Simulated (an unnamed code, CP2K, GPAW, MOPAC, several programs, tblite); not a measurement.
# What cheap methods get right for CaC2, part 2 of 3

Aim: run CaC2 through methods of unlike cost and see what each gets, and at what price.

Several programs; a static lattice, no spin polarisation. Earlier steps stand in the parts before.

### 5 PBE/SZV (small basis, CP2K 2026.2)

run.inp reads:

```
&GLOBAL
 PROJECT run
 RUN_TYPE ENERGY_FORCE
 PRINT_LEVEL LOW
&END GLOBAL
&FORCE_EVAL
 METHOD QS
 STRESS_TENSOR ANALYTICAL
 &DFT
  BASIS_SET_FILE_NAME BASIS_MOLOPT
  POTENTIAL_FILE_NAME GTH_POTENTIALS
  &QS
   EXTRAPOLATION USE_GUESS
  &END QS
  &MGRID
   CUTOFF 500
   REL_CUTOFF 50
  &END MGRID
  &XC
   &XC_FUNCTIONAL PBE
   &END XC_FUNCTIONAL
  &END XC
  &KPOINTS
   SCHEME MONKHORST-PACK 5 5 5
   SYMMETRY F
   FULL_GRID F
  &END KPOINTS
  &SCF
   ADDED_MOS 12
   EPS_SCF 1e-6
   MAX_SCF 80
   &DIAGONALIZATION
   &END DIAGONALIZATION
   &MIXING
    METHOD BROYDEN_MIXING
    ALPHA 0.3
   &END MIXING
   &SMEAR
    METHOD FERMI_DIRAC
    ELECTRONIC_TEMPERATURE [K] 232
   &END SMEAR
   &PRINT
    &ITERATION_INFO
    &END ITERATION_INFO
   &END PRINT
  &END SCF
  &PRINT
   &BAND_STRUCTURE
    FILE_NAME bands.bs
    ADDED_MOS 6
    &KPOINT_SET
     UNITS B_VECTOR
     SPECIAL_POINT 0.00000000 0.00000000 0.00000000
     NPOINTS 0
    &END KPOINT_SET
    &KPOINT_SET
     UNITS B_VECTOR
     SPECIAL_POINT -0.50000000 0.00000000 -0.50000000
     NPOINTS 0
    &END KPOINT_SET
    &KPOINT_SET
     UNITS B_VECTOR
     SPECIAL_POINT -0.49998625 -0.25045095 -1.00088815
     NPOINTS 0
    &END KPOINT_SET
    &KPOINT_SET
     UNITS B_VECTOR
     SPECIAL_POINT -0.49998630 -0.74957820 0.00085730
     NPOINTS 0
    &END KPOINT_SET
    &KPOINT_SET
     UNITS B_VECTOR
     SPECIAL_POINT -0.50000000 -0.50002915 0.49994171
     NPOINTS 0
    &END KPOINT_SET
    &KPOINT_SET
     UNITS B_VECTOR
     SPECIAL_POINT 0.00002744 -0.50000000 -0.99997256
     NPOINTS 0
    &END KPOINT_SET
    &KPOINT_SET
     UNITS B_VECTOR
     SPECIAL_POINT 0.00000000 0.26562500 0.46354200
     NPOINTS 0
    &END KPOINT_SET
    &KPOINT_SET
     UNITS B_VECTOR
     SPECIAL_POINT 0.25000000 0.00000000 0.00000000
     NPOINTS 0
    &END KPOINT_SET
    &KPOINT_SET
     UNITS B_VECTOR
     SPECIAL_POINT 0.00000000 0.25000000 0.00000000
     NPOINTS 0
    &END KPOINT_SET
    &KPOINT_SET
     UNITS B_VECTOR
     SPECIAL_POINT 0.00000000 0.00000000 0.25000000
     NPOINTS 0
    &END KPOINT_SET
    &KPOINT_SET
     UNITS B_VECTOR
     SPECIAL_POINT 0.25000000 0.25000000 0.00000000
     NPOINTS 0
    &END KPOINT_SET
    &KPOINT_SET
     UNITS B_VECTOR
     SPECIAL_POINT 0.25000000 0.00000000 0.25000000
     NPOINTS 0
    &END KPOINT_SET
    &KPOINT_SET
     UNITS B_VECTOR
     SPECIAL_POINT 0.00000000 0.25000000 0.25000000
     NPOINTS 0
    &END KPOINT_SET
    &KPOINT_SET
     UNITS B_VECTOR
     SPECIAL_POINT 0.25000000 0.25000000 0.25000000
     NPOINTS 0
    &END KPOINT_SET
   &END BAND_STRUCTURE
  &END PRINT
 &END DFT
 &SUBSYS
  &CELL
   A 3.77921846 0.00000000 0.00000000
   B 1.88677021 3.61014260 0.00000000
   C 0.00570543 0.64941469 7.19041964
  &END CELL
  &COORD
   SCALED
   Ca 0.25001888 0.99999614 0.75001056
   Ca 0.74998112 0.00000386 0.24998944
   C 0.06464420 0.37185850 0.06411771
   C 0.93535580 0.62814150 0.93588229
   C 0.43528190 0.62816169 0.43589243
   C 0.56471810 0.37183831 0.56410757
  &END COORD
  &KIND Ca
   BASIS_SET SZV-MOLOPT-SR-GTH
   POTENTIAL GTH-PBE
  &END KIND
  &KIND C
   BASIS_SET SZV-MOLOPT-SR-GTH
   POTENTIAL GTH-PBE
  &END KIND
 &END SUBSYS
 &PRINT
  &STRESS_TENSOR
  &END STRESS_TENSOR
  &FORCES
  &END FORCES
 &END PRINT
&END FORCE_EVAL
```

Launch:

```console
> cp2k.psmp -i run.inp
```

The log of the run, cut to the lines that bear on the results:

```text
[...]
 CP2K| version string:                                       CP2K version 2026.2
[...]
                             - Atoms:                                          6
[...]
                             - Spherical basis functions:                     26
[...]
 Number of electrons:                                                         36
[...]
  *** SCF run converged in    10 steps ***
[...]
  Overlap energy of the core charge distribution:               0.00001118222651
  Self energy of the core charge distribution:               -198.00402748853682
  Core Hamiltonian energy:                                     52.65818527299457
  Hartree energy:                                              67.34428321851895
  Exchange-correlation energy:                                -17.59682884831107
  Electronic entropic energy:                                  -0.00000000000000
  Fermi energy:                                                 0.35454908695802
  Total energy:                                               -95.59837666310787
  Total energy (extrapolated to T->0):                        -95.59837666310787
[...]
 ENERGY| Total FORCE_EVAL ( QS ) energy [hartree]            -95.598378484041987
[...]
```

Gap 2.38 eV; pressure 3.6 GPa.

Further single points at scaled volumes (the reference cell, shape and fractional coordinates held; logs not shown):

```csv
volume (Å³/atom),"energy (meV/atom, from the lowest)"
14.39,152.4
15.37,48.8
16.35,2.9
17.33,0.0
18.31,29.3
```

A third-order Birch-Murnaghan fit gives V₀ = 16.91 Å³ an atom and B₀ = 102 GPa, with shape and fractional coordinates held.

### 6 coarse PBE (low cutoff and mesh, the unnamed code)

input.yaml reads:

```yaml
crystal:
  lattice:
    - [3.7773523781, 0.0431611137, -0.1106269504]
    - [1.8418809578, 3.6302248037, -0.148235625]
    - [0.2060753468, 0.8369286381, 7.1680534271]
  atoms:
    - { symbol: Ca, position: [0.2500188825, 0.9999961432, 0.7500105574] }
    - { symbol: Ca, position: [0.7499811175, 3.8568e-06, 0.2499894426] }
    - { symbol: C, position: [0.0646441957, 0.3718585012, 0.0641177123] }
    - { symbol: C, position: [0.9353558043, 0.6281414988, 0.9358822877] }
    - { symbol: C, position: [0.435281903, 0.628161689, 0.4358924343] }
    - { symbol: C, position: [0.564718097, 0.371838311, 0.5641075657] }
kpoints:
  mp_grid: { grid: [4, 4, 2] }
  band_path:
    path:
      - [0.0, 0.0, 0.0]
      - [-0.4999999994, 0.0, -0.4999999994]
      - [-0.4999862543, -0.2504509456, -1.0008881454]
      - [-0.4999863042, -0.7495781998, 0.0008572963]
      - [-0.4999999999, -0.5000291465, 0.4999417072]
      - [2.74408e-05, -0.4999999989, -0.999972557]
      - [0.0, 0.265625, 0.463542]
    npoints: 1
hamiltonian:
  xc: pbe
scf:
  occupations: { method: fermi_dirac, width: 0.02 }
  n_extra_bands: 5
output:
  forces: true
  stress: true
  eigenvalues: true
basis:
  ecutwfc: 260
```

Launch:

```console
> dft run input.yaml --threads 2 --pin off --max-ram 3686MiB --backend cpu --events-out ev --progress --plain --runs-dir out
```

The log of the run:

```text
Warning: basis.ecutwfc = 260 eV is below the records' recommended 420 eV, and the density's cutoff is lower with it unless basis.ecutrho_ratio is high enough to keep the records' density cutoff: compare with a run at a higher cutoff
Warning: RAYON_NUM_THREADS=2 ignored (pool sized by the plan → 2); use --threads N
scf.n_extra_bands = 5 over 18 filled bands (N_el = 36.0): the run solves 23 bands
Engine: dft, aarch64-unknown-linux-gnu
Pseudopotentials: kind: paw
Pseudopotential: Ca, paw, valence charge 10, recommended cutoff 420 eV (normal), Ca.paw
Pseudopotential: C, paw, valence charge 4, recommended cutoff 420 eV (normal), C.paw
Functional definition: PBE
  parameter kappa = 0.804
  parameter beta = 0.06672455060314922
  exchange = pbe_x(kappa = kappa, mu = beta*pi^2/3)
  correlation = pbe_c(beta = beta)
Crystal: 6 atoms, lattice volume = 98.103 Å³
Basis set: ecut = 260 eV, 947 PW (Γ), exchange–correlation on 40×48×80 points (8 copies of the dense FFT grid, shifted against one another)
Bands: 23, of which v1, the nominal top of the filled ones, is band 18 counted from 1 (17 counted from 0)
Symmetry: 2 space group operations
Space group: P-1 (ITA 2), of the structure as read, at distance tolerance 4.6e-5 Å
k-points: 20 of 32
Non-local potential: Ca, projectors of the file, l = 0: 3, l = 1: 2, l = 2: 2
Non-local potential: C, projectors of the file, l = 0: 2, l = 1: 2, l = 2: 1
PAW form: soft (Blöchl's): semilocal exchange-correlation on the pseudo side does not see the compensation charge
PAW one-centre angular grid: Ca, 110 points (default); XC on 64 Gauss nodes
PAW one-centre angular grid: C, 110 points (default); XC on 64 Gauss nodes
Initial density: superposition of atomic densities (neutral atoms: chi_scale 0, normalization atom), corrected by the library's trained network
Initial wavefunctions: pseudopotential atomic-orbital guess
Functional: x = pbe(κ = 0.804, μ = 0.2195149727645171), c = pbe(β = 0.06672455060314922)
SCF iter   1: F=—  HF=-4635.665134 eV  |F-HF|=—  |Δ(HF+E_count)|=         —  Δρ=1.40e-2  dr2=5.64e-2  ethr=1.77e-3  ⟨swp⟩=9.0  Hψ=2593  notcnv=0
preconditioner: auto → Resta (q_TF=auto, 2.308 Å⁻¹)  ε∞=3.1  [insulator: Δε(μ)=2.285 eV  Ē_g=14.572 eV  σ=0.020 eV  W_gap=1.00  n_scr=22 (ndim 8)  ℏωp=21.2 eV  f_vac=0.000  D(μ)=0.00/eV (n_scr^D=0)  ε∞_Penn≈3.1]
SCF iter   2: F=—  HF=-4635.675378 eV  |F-HF|=—  |Δ(HF+E_count)|=   1.02e-2  Δρ=6.81e-3  dr2=1.04e-2  ethr=1.57e-4  ⟨swp⟩=2.6  Hψ=873  notcnv=0  defer=20
SCF iter   3: F=—  HF=-4635.681889 eV  |F-HF|=—  |Δ(HF+E_count)|=   6.51e-3  Δρ=1.04e-3  dr2=2.82e-4  ethr=2.90e-5  ⟨swp⟩=2.6  Hψ=824  notcnv=0  defer=20
SCF iter   4: F=—  HF=-4635.682148 eV  |F-HF|=—  |Δ(HF+E_count)|=   2.59e-4  Δρ=9.94e-5  dr2=8.10e-6  ethr=7.84e-7  ⟨swp⟩=2.0  Hψ=584  notcnv=0  defer=20
SCF iter   5: F=—  HF=-4635.682195 eV  |F-HF|=—  |Δ(HF+E_count)|=   4.73e-5  Δρ=2.94e-5  dr2=9.72e-7  ethr=2.25e-8  ⟨swp⟩=2.0  Hψ=596  notcnv=0  defer=20
SCF iter   6: F=-4635.682197 eV  HF=-4635.682197 eV  |F-HF|=2.02e-8  |Δ(HF+E_count)|=   1.27e-6  Δρ=3.81e-6  dr2=1.44e-8  ethr=2.78e-10  ⟨swp⟩=7.9  Hψ=2217  notcnv=0
SCF 1 converged in 6 iterations: F = -4635.682197 eV  dr2 = 1.44e-8
NSCF: frozen V_eff on 7 k-points
SCF converged after 6 iterations
Free energy (F): -4635.682197 eV
Harris-Foulkes:  -4635.682197 eV  (|F-HF|=2.02e-8)
Internal energy: -4635.682197 eV  (E = F + TS)
E sigma→0 (E₀):  -4635.682197 eV
Fermi energy:    5.546943 eV
--- Per-component energies (eV) ---
  E_band       = -312.838127
  E_kinetic    = 906.269953
  E_local      = -1954.480000  (includes V_loc(G=0)·N_el)
  E_nonlocal   = 231.962927
  E_hartree    = 616.745571
  E_xc         = -466.140442
  E_vxc        = -579.188497  (∫ρ·V_xc dr)
  E_paw        = -2109.557710  (= ΣΔE_a)
  E_vpaw       = -150.896108  (= ΣTr[D̂ρ^β])
  E_aug_tail   = 0.000380  (compensation charges beyond the density's cutoff)
  E_ewald      = -1860.482876
  E_smearing   = -0.000000  (= −TS)
  E_closure    = -0.000000  (closes the sum)
  Σ components = -4635.682197   (vs F -4635.682197, Δ=0.00e0)
--- Forces (eV/Å), atoms counted from 1 ---
  atom   1  Ca     0.00003380    -0.00005117    -0.00100327
  atom   2  Ca    -0.00003380     0.00005117     0.00100327
  atom   3  C      0.03906422    -0.72686814     0.83404236
  atom   4  C     -0.03906422     0.72686814    -0.83404236
  atom   5  C     -0.03942169     0.72662982    -0.83459038
  atom   6  C      0.03942169    -0.72662982     0.83459038
  max |Σ_I F_I| component: 0.00e0 eV/Å
--- Stress (GPa, compression-positive) ---
       -0.117967      -0.115169       0.126295
       -0.115169       2.182091      -2.391156
        0.126295      -2.391156       2.823208
  P = ⅓ Tr σ = 1.6291 GPa (16.291 kbar)
--- Band table (eV; the first three rows and the last of 20) ---
  k-point 0: bands = ["-34.3553", "-34.3479", "-15.4787", "-15.3520", "-15.3447", "-15.3345", "-15.2442", "-15.2280", "-8.1472", "-7.7582", "-0.0400", "1.9189", "2.1317", "2.6425", "3.3416", "3.7505", "4.0365", "4.1891", "6.7141", "7.9662", "9.1752", "9.8645", "10.0093"]
  k-point 1: bands = ["-34.3502", "-34.3502", "-15.4103", "-15.4102", "-15.3402", "-15.3402", "-15.2344", "-15.2344", "-7.9520", "-7.9513", "0.6202", "0.6208", "2.9821", "2.9827", "3.6040", "3.6040", "3.6497", "3.6506", "7.8235", "7.8243", "9.0059", "9.0065", "10.0101"]
  k-point 2: bands = ["-34.3502", "-34.3445", "-15.4545", "-15.4106", "-15.3828", "-15.3398", "-15.2522", "-15.2344", "-7.9517", "-7.7951", "0.3791", "0.6213", "2.2612", "2.9823", "3.4118", "3.6032", "3.6505", "3.8731", "7.8239", "9.0057", "9.0170", "9.7256", "10.0104"]
  k-point 19: bands = ["-34.3403", "-34.3386", "-15.4479", "-15.4100", "-15.3716", "-15.3635", "-15.3351", "-15.3295", "-7.8340", "-7.6669", "0.8213", "0.8853", "1.5427", "2.8903", "3.0315", "3.1820", "3.5881", "3.6652", "6.9804", "8.2582", "8.7705", "10.6247", "11.0589"]
```

It took 0.95 s on 2 threads of Arm Neoverse V2, shared host; peak memory 0.28 GiB.

Gap 2.33 eV; pressure 1.6 GPa.

Further single points at scaled volumes (the reference cell, shape and fractional coordinates held; logs not shown):

```csv
volume (Å³/atom),"energy (meV/atom, from the lowest)"
15.04,51.1
15.70,15.2
16.35,0.0
17.00,1.1
17.66,13.0
18.31,34.0
```

A third-order Birch-Murnaghan fit gives V₀ = 16.63 Å³ an atom and B₀ = 85 GPa, with shape and fractional coordinates held.

### 7 PBE (plane waves, the unnamed code)

Edit input.yaml of step 6 so:

```diff
@@ -13,3 +13,3 @@
 kpoints:
-  mp_grid: { grid: [4, 4, 2] }
+  mp_grid: { grid: [8, 8, 4] }
   band_path:
@@ -27,3 +27,3 @@
 scf:
-  occupations: { method: fermi_dirac, width: 0.02 }
+  occupations: { method: fixed }
   n_extra_bands: 5
@@ -33,3 +33 @@
   eigenvalues: true
-basis:
-  ecutwfc: 260
```

Launch:

```console
> dft run input.yaml --threads 2 --pin off --max-ram 3686MiB --backend cpu --events-out ev --progress --plain --runs-dir out
```

The log of the run:

```text
Warning: RAYON_NUM_THREADS=2 ignored (pool sized by the plan → 2); use --threads N
scf.n_extra_bands = 5 over 18 filled bands (N_el = 36.0): the run solves 23 bands
Engine: dft, aarch64-unknown-linux-gnu
Pseudopotentials: kind: paw
Pseudopotential: Ca, paw, valence charge 10, recommended cutoff 420 eV (normal), Ca.paw
Pseudopotential: C, paw, valence charge 4, recommended cutoff 420 eV (normal), C.paw
Functional definition: PBE
  parameter kappa = 0.804
  parameter beta = 0.06672455060314922
  exchange = pbe_x(kappa = kappa, mu = beta*pi^2/3)
  correlation = pbe_c(beta = beta)
Crystal: 6 atoms, lattice volume = 98.103 Å³
Basis set: ecut = 420 eV, 1909 PW (Γ), exchange–correlation on 54×60×100 points (8 copies of the dense FFT grid, shifted against one another)
Bands: 23, of which v1, the nominal top of the filled ones, is band 18 counted from 1 (17 counted from 0)
Symmetry: 2 space group operations
Space group: P-1 (ITA 2), of the structure as read, at distance tolerance 4.6e-5 Å
k-points: 132 of 256
Non-local potential: Ca, projectors of the file, l = 0: 3, l = 1: 2, l = 2: 2
Non-local potential: C, projectors of the file, l = 0: 2, l = 1: 2, l = 2: 1
PAW form: soft (Blöchl's): semilocal exchange-correlation on the pseudo side does not see the compensation charge
PAW one-centre angular grid: Ca, 110 points (default); XC on 64 Gauss nodes
PAW one-centre angular grid: C, 110 points (default); XC on 64 Gauss nodes
Initial density: superposition of atomic densities (neutral atoms: chi_scale 0, normalization atom), corrected by the library's trained network
Initial wavefunctions: pseudopotential atomic-orbital guess
Functional: x = pbe(κ = 0.804, μ = 0.2195149727645171), c = pbe(β = 0.06672455060314922)
SCF iter   1: F=—  HF=-4637.424102 eV  |F-HF|=—  |Δ(HF+E_count)|=         —  Δρ=2.37e-3  dr2=6.97e-3  ethr=1.77e-3  ⟨swp⟩=4.4  Hψ=12400  notcnv=0  defer=294
preconditioner: auto → Resta (q_TF=auto, 2.308 Å⁻¹)  ε∞=3.1  [insulator: Δε(μ)=2.399 eV  Ē_g=14.553 eV  n_scr=22 (ndim 8)  ℏωp=21.2 eV  f_vac=0.000  ε∞_Penn≈3.1]
SCF iter   2: F=—  HF=-4637.429164 eV  |F-HF|=—  |Δ(HF+E_count)|=   5.06e-3  Δρ=1.22e-3  dr2=1.36e-3  ethr=1.94e-5  ⟨swp⟩=2.7  Hψ=5756  notcnv=0  defer=395
SCF iter   3: F=—  HF=-4637.431259 eV  |F-HF|=—  |Δ(HF+E_count)|=   2.10e-3  Δρ=3.36e-4  dr2=1.30e-4  ethr=3.78e-6  ⟨swp⟩=2.0  Hψ=4259  notcnv=0  defer=395
SCF iter   4: F=—  HF=-4637.431364 eV  |F-HF|=—  |Δ(HF+E_count)|=   1.05e-4  Δρ=8.03e-5  dr2=5.18e-6  ethr=3.62e-7  ⟨swp⟩=2.5  Hψ=5082  notcnv=0  defer=393
SCF iter   5: F=—  HF=-4637.431392 eV  |F-HF|=—  |Δ(HF+E_count)|=   2.76e-5  Δρ=1.33e-5  dr2=1.64e-7  ethr=1.44e-8  ⟨swp⟩=2.7  Hψ=5218  notcnv=0  defer=235
SCF iter   6: F=-4637.431392 eV  HF=-4637.431392 eV  |F-HF|=6.75e-9  |Δ(HF+E_count)|=   2.02e-7  Δρ=3.38e-6  dr2=8.79e-9  ethr=2.78e-10  ⟨swp⟩=12.9  Hψ=20071  notcnv=0
SCF 1 converged in 6 iterations: F = -4637.431392 eV  dr2 = 8.79e-9
NSCF: frozen V_eff on 7 k-points
SCF converged after 6 iterations
Free energy (F): -4637.431392 eV
Harris-Foulkes:  -4637.431392 eV  (|F-HF|=6.75e-9)
Internal energy: -4637.431392 eV  (E = F + TS)
E sigma→0 (E₀):  -4637.431392 eV
Fermi energy:    4.295371 eV
--- Per-component energies (eV) ---
  E_band       = -312.461918
  E_kinetic    = 903.155425
  E_local      = -1961.707369  (includes V_loc(G=0)·N_el)
  E_nonlocal   = 239.695116
  E_hartree    = 618.660190
  E_xc         = -464.529464
  E_vxc        = -577.060378  (∫ρ·V_xc dr)
  E_paw        = -2112.222430  (= ΣΔE_a)
  E_vpaw       = -153.863495  (= ΣTr[D̂ρ^β])
  E_aug_tail   = 0.000015  (compensation charges beyond the density's cutoff)
  E_ewald      = -1860.482876
  E_smearing   = -0.000000  (= −TS)
  E_closure    = -0.000000  (closes the sum)
  Σ components = -4637.431392   (vs F -4637.431392, Δ=0.00e0)
--- Forces (eV/Å), atoms counted from 1 ---
  atom   1  Ca     0.00000774    -0.00006078    -0.00096947
  atom   2  Ca    -0.00000774     0.00006078     0.00096947
  atom   3  C      0.02118039    -0.41375590     0.47518056
  atom   4  C     -0.02118039     0.41375590    -0.47518056
  atom   5  C     -0.02132329     0.41345697    -0.47576033
  atom   6  C      0.02132329    -0.41345697     0.47576033
  max |Σ_I F_I| component: 0.00e0 eV/Å
--- Stress (GPa, compression-positive) ---
        0.342805      -0.056216       0.069708
       -0.056216       1.674381      -1.203496
        0.069708      -1.203496       2.027258
  P = ⅓ Tr σ = 1.3481 GPa (13.481 kbar)
--- Band table (eV; the first three rows and the last of 132) ---
  k-point 0: bands = ["-34.3225", "-34.3158", "-15.4678", "-15.3386", "-15.3324", "-15.3248", "-15.2358", "-15.2202", "-8.0529", "-7.6681", "-0.0016", "1.9935", "2.0873", "2.6377", "3.3037", "3.7494", "3.9992", "4.1013", "6.6859", "7.9317", "9.1526", "9.7819", "9.9389"]
  k-point 1: bands = ["-34.3215", "-34.3168", "-15.4488", "-15.3556", "-15.3337", "-15.3264", "-15.2336", "-15.2225", "-7.9986", "-7.7269", "0.1740", "1.3173", "2.7072", "2.7436", "3.3869", "3.5758", "3.8724", "3.9257", "7.0150", "8.2161", "8.6526", "9.8393", "9.9060"]
  k-point 2: bands = ["-34.3192", "-34.3192", "-15.4026", "-15.4025", "-15.3302", "-15.3302", "-15.2280", "-15.2280", "-7.8653", "-7.8646", "0.6523", "0.6528", "2.9769", "2.9775", "3.5345", "3.5346", "3.6086", "3.6095", "7.7815", "7.7823", "8.9454", "8.9460", "9.9161"]
  k-point 131: bands = ["-34.3081", "-34.3079", "-15.4370", "-15.4040", "-15.3658", "-15.3546", "-15.3261", "-15.3200", "-7.7454", "-7.5750", "0.8635", "0.9408", "1.5320", "2.8883", "3.0210", "3.1493", "3.5238", "3.5811", "6.9354", "8.2206", "8.7408", "10.5371", "10.9528"]
```

It took 8.3 s on 2 threads of Arm Neoverse V2, shared host; peak memory 0.47 GiB.

Gap 2.38 eV; pressure 1.3 GPa.

An earlier relaxation at this level, not shown, gives 16.52 Å³ an atom.

Further single points at scaled volumes (its own cell, shape and fractional coordinates held; logs not shown):

```csv
volume (Å³/atom),"energy (meV/atom, from the lowest)"
15.53,18.8
16.02,4.5
16.52,0.0
17.01,4.1
17.51,15.5
```

A third-order Birch-Murnaghan fit gives V₀ = 16.52 Å³ an atom and B₀ = 92 GPa, with shape and fractional coordinates held.

[end of part 2 of 3]
